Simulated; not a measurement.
**Ionisation of Tl: one atom, several choices of functional**

Aim: the ionisation energy of Tl ([Hg] 6p1) to Tl⁺ ([Hg]) for each choice of functional, and which comes nearest the tabulated value.

Program: a radial shooting solver on a logarithmic mesh, Libxc functionals. Level of theory: scalar-relativistic Kohn-Sham, spin-unpolarised, spherical densities, finite nucleus. These are calculated values, not measurements, unless marked.

## Step 1: What is computed

```
element       : thallium (Z = 81)
charge        : 0
electrons     : 81
configuration : [Hg] 6p1
ion           : Tl⁺, [Hg]
choices       : PBE; LDA (Slater exchange, VWN5 correlation); revPBE; AM05; LDA (Slater exchange, Perdew-Wang correlation); r2SCAN; PBEsol; PW91; LDA (Slater exchange, Perdew-Zunger correlation)
```

The outer shells:

Tl
```
[Hg] core
6p [↑ ][  ][  ]
```

Tl⁺
```
[Xe] core
4f [↑↓][↑↓][↑↓][↑↓][↑↓][↑↓][↑↓]
5d [↑↓][↑↓][↑↓][↑↓][↑↓]
6s [↑↓]
```

## Step 2: PBE: Tl

Settings of this run:

```text
Z 81
configuration [Hg] 6p1
relativity scalar-relativistic
functional pbe,pbe
spin unpolarised
nucleus finite rms 5.4759 fm
c 137.035999084
```

## Step 3: PBE: Tl⁺

Input: that of step 2 with these lines changed.

```diff
@@ -1,3 +1,3 @@
 Z 81
-configuration [Hg] 6p1
+configuration [Hg]
 relativity scalar-relativistic
```

## Step 4: LDA (Slater exchange, VWN5 correlation): Tl

Settings of this run:

```text
Z 81
configuration [Hg] 6p1
relativity scalar-relativistic
functional lda,vwn5
spin unpolarised
nucleus finite rms 5.4759 fm
c 137.035999084
```

## Step 5: LDA (Slater exchange, VWN5 correlation): Tl⁺

Input: that of step 4 with these lines changed.

```diff
@@ -1,3 +1,3 @@
 Z 81
-configuration [Hg] 6p1
+configuration [Hg]
 relativity scalar-relativistic
```

## Step 6: revPBE: Tl

Settings of this run:

```text
Z 81
configuration [Hg] 6p1
relativity scalar-relativistic
functional pbe_r,pbe
spin unpolarised
nucleus finite rms 5.4759 fm
c 137.035999084
```

## Step 7: revPBE: Tl⁺

Input: that of step 6 with these lines changed.

```diff
@@ -1,3 +1,3 @@
 Z 81
-configuration [Hg] 6p1
+configuration [Hg]
 relativity scalar-relativistic
```

## Step 8: AM05: Tl

Settings of this run:

```text
Z 81
configuration [Hg] 6p1
relativity scalar-relativistic
functional am05,am05
spin unpolarised
nucleus finite rms 5.4759 fm
c 137.035999084
```

## Step 9: AM05: Tl⁺

Input: that of step 8 with these lines changed.

```diff
@@ -1,3 +1,3 @@
 Z 81
-configuration [Hg] 6p1
+configuration [Hg]
 relativity scalar-relativistic
```

## Step 10: LDA (Slater exchange, Perdew-Wang correlation): Tl

Settings of this run:

```text
Z 81
configuration [Hg] 6p1
relativity scalar-relativistic
functional lda,pw
spin unpolarised
nucleus finite rms 5.4759 fm
c 137.035999084
```

## Step 11: LDA (Slater exchange, Perdew-Wang correlation): Tl⁺

Input: that of step 10 with these lines changed.

```diff
@@ -1,3 +1,3 @@
 Z 81
-configuration [Hg] 6p1
+configuration [Hg]
 relativity scalar-relativistic
```

## Step 12: r2SCAN: Tl

Settings of this run:

```text
Z 81
configuration [Hg] 6p1
relativity scalar-relativistic
functional r2scan,r2scan
spin unpolarised
nucleus finite rms 5.4759 fm
c 137.035999084
```

## Step 13: r2SCAN: Tl⁺

Input: that of step 12 with these lines changed.

```diff
@@ -1,3 +1,3 @@
 Z 81
-configuration [Hg] 6p1
+configuration [Hg]
 relativity scalar-relativistic
```

## Step 14: PBEsol: Tl

Settings of this run:

```text
Z 81
configuration [Hg] 6p1
relativity scalar-relativistic
functional pbe_sol,pbe_sol
spin unpolarised
nucleus finite rms 5.4759 fm
c 137.035999084
```

## Step 15: PBEsol: Tl⁺

Input: that of step 14 with these lines changed.

```diff
@@ -1,3 +1,3 @@
 Z 81
-configuration [Hg] 6p1
+configuration [Hg]
 relativity scalar-relativistic
```

## Step 16: PW91: Tl

Settings of this run:

```text
Z 81
configuration [Hg] 6p1
relativity scalar-relativistic
functional pw91,pw91
spin unpolarised
nucleus finite rms 5.4759 fm
c 137.035999084
```

## Step 17: PW91: Tl⁺

Input: that of step 16 with these lines changed.

```diff
@@ -1,3 +1,3 @@
 Z 81
-configuration [Hg] 6p1
+configuration [Hg]
 relativity scalar-relativistic
```

## Step 18: LDA (Slater exchange, Perdew-Zunger correlation): Tl

Settings of this run:

```text
Z 81
configuration [Hg] 6p1
relativity scalar-relativistic
functional lda,pz
spin unpolarised
nucleus finite rms 5.4759 fm
c 137.035999084
```

## Step 19: LDA (Slater exchange, Perdew-Zunger correlation): Tl⁺

Input: that of step 18 with these lines changed.

```diff
@@ -1,3 +1,3 @@
 Z 81
-configuration [Hg] 6p1
+configuration [Hg]
 relativity scalar-relativistic
```

What does the calculation give? Wanted: for each run, functional; E(Tl); Δ-SCF; −ε(HOMO); <r> HOMO; error.

**Answer**, as computed:

```csv
functional,E(Tl) (hartree),Δ-SCF (eV),−ε(HOMO) (eV),<r> HOMO (bohr),error (eV)
PBE,-20240.6932,5.169,2.372,3.855,-0.94
"LDA (Slater exchange, VWN5 correlation)",-20229.7741,5.405,2.576,3.772,-0.70
revPBE,-20241.0964,5.074,2.290,3.886,-1.03
AM05,-20230.1889,5.107,2.325,3.831,-1.00
"LDA (Slater exchange, Perdew-Wang correlation)",-20229.7402,5.405,2.577,3.773,-0.70
r2SCAN,-20243.0450,4.947,2.272,3.784,-1.16
PBEsol,-20235.2234,5.150,2.363,3.805,-0.96
PW91,-20242.5593,5.226,2.405,3.847,-0.88
"LDA (Slater exchange, Perdew-Zunger correlation)",-20229.7484,5.411,2.582,3.771,-0.70
```

**Reading.** The NIST Atomic Spectra Database lists 6.108 eV (measured). The smallest miss is that of LDA (Slater exchange, Perdew-Zunger correlation) (-0.70 eV), the largest that of r2SCAN (-1.16 eV). The ionisation energies span 0.46 eV, the total energies of Tl 362 eV: most of the change in the total cancels in the difference. Spin polarisation and multiplet splitting are left out, so open shells lie too high by an amount that depends on their filling. Spin-orbit splitting is averaged out at the scalar-relativistic level.

**Sources of the measured values.**

NIST Atomic Spectra Database reports: ionisation energy of Tl 6.10829 eV.

Cost: 18 timed runs behind this needed 0.17 to 0.23 s of wall time each (median 0.2 s), on one thread (processor not recorded).
